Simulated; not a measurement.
**Sn2Ru: relaxation and properties**

Aim: for Sn2Ru, find the equilibrium cell, see whether it has a gap, which orbitals make up the states near it and how charge is shared and compare with the cell as listed.

Computed with an electronic-structure code (DFT PBEsol, scalar-relativistic, plane waves, PAW, unless a step's input says otherwise).

**1. Starting point**

It takes space group I4/mcm (No. 140, tetragonal). The conventional cell has a = 6.389 Å, b = 6.389 Å, c = 5.693 Å, α = 90.00°, β = 90.00°, γ = 90.00°. Sn (site symmetry m2m) is surrounded by 4 Ru at 2.78 Å and 1 Sn at 2.98 Å. Ru (site symmetry 422) has 8 Sn at 2.78 Å and 2 Ru at 2.85 Å in its first shell of neighbours.

Structure file:

```cif
data_structure
_symmetry_space_group_name_H-M 'P 1'
_symmetry_Int_Tables_number 1
_cell_length_a 5.3397
_cell_length_b 5.3397
_cell_length_c 5.3397
_cell_angle_alpha 106.510
_cell_angle_beta 106.510
_cell_angle_gamma 115.572
_cell_volume 116.19
loop_
_atom_site_label
_atom_site_type_symbol
_atom_site_fract_x
_atom_site_fract_y
_atom_site_fract_z
_atom_site_occupancy
Sn1 Sn 0.66500 0.16500 0.83000 1
Sn2 Sn 0.16500 0.33500 0.50000 1
Sn3 Sn 0.33500 0.83500 0.17000 1
Sn4 Sn 0.83500 0.66500 0.50000 1
Ru1 Ru 0.25000 0.25000 0.00000 1
Ru2 Ru 0.75000 0.75000 0.00000 1
```

Source of the structure: the Crystallography Open Database.

**2. Quick check of gap, pressure and forces**

Contents of input.yaml:

```yaml
crystal:
  lattice:
    - [-3.1945, 3.1945, 2.8465]
    - [3.1945, -3.1945, 2.8465]
    - [3.1945, 3.1945, -2.8465]
  atoms:
    - { symbol: Sn, position: [0.665, 0.165, 0.83] }
    - { symbol: Sn, position: [0.165, 0.335, 0.5] }
    - { symbol: Sn, position: [0.335, 0.835, 0.17] }
    - { symbol: Sn, position: [0.835, 0.665, 0.5] }
    - { symbol: Ru, position: [0.25, 0.25, 0.0] }
    - { symbol: Ru, position: [0.75, 0.75, 0.0] }
basis:
  ecutwfc: 420
kpoints:
  mp_grid: { grid: [4, 4, 4] }
hamiltonian:
  xc: pbesol
scf:
  occupations: { method: gaussian, width: 0.1 }
output:
  forces: true
  stress: true
  eigenvalues: true
```

The run is started by

```
> dft run input.yaml --threads 1 --pin off --max-ram 2560MiB --backend cpu --events-out ev --progress --plain --runs-dir out
```

Log (excerpt; [...] marks lines left out):

```text
Warning: RAYON_NUM_THREADS=1 ignored (pool sized by the plan → 1); use --threads N
[...]
Pseudopotentials: kind: paw
Pseudopotential: Sn, paw, valence charge 14, recommended cutoff 420 eV (normal), Sn.paw
Pseudopotential: Ru, paw, valence charge 16, recommended cutoff 420 eV (normal), Ru.paw
Functional definition: PBEsol
[...]
Crystal: 6 atoms, lattice volume = 116.192 Å³
Basis set: ecut = 420 eV, 2249 PW (Γ), exchange–correlation on 72×72×72 points (8 copies of the dense FFT grid, shifted against one another)
Bands: 53, of which v1, the nominal top of the filled ones, is band 44 counted from 1 (43 counted from 0)
Symmetry: 16 space group operations
Space group: I4/mcm (ITA 140), of the structure as read, at distance tolerance 4.9e-5 Å
[...]
SCF converged after 6 iterations
Free energy (F): -35433.166412 eV
[...]
E sigma→0 (E₀):  -35433.153029 eV
Entropy (-TS):   -0.026766 eV (-4.461 meV/atom)
Fermi energy:    15.561421 eV
[...]
--- Forces (eV/Å), atoms counted from 1 ---
  atom   1  Sn    -0.17637969    -0.17637969     0.00000000
  atom   2  Sn     0.17637969    -0.17637969     0.00000000
  atom   3  Sn     0.17637969     0.17637969     0.00000000
  atom   4  Sn    -0.17637969     0.17637969     0.00000000
  atom   5  Ru    -0.00000000    -0.00000000     0.00000000
  atom   6  Ru    -0.00000000     0.00000000     0.00000000
[...]
--- Stress (GPa, compression-positive) ---
       -1.361673       0.000000       0.000000
        0.000000      -1.361673       0.000000
        0.000000      -0.000000       0.624540
  P = ⅓ Tr σ = -0.6996 GPa (-6.996 kbar)
--- Band table (eV; the first three rows and the last of 13) ---
[...]
```

Wall time 5.5 s (1 thread of Arm Neoverse V1, shared host); peak memory 0.38 GiB.

Read-out: pressure -0.7 GPa, largest force 0.25 eV/Å, gap on this mesh none (metal). By this gap the next run takes a mesh of 8×8×8.

[end of part 1 of 3]
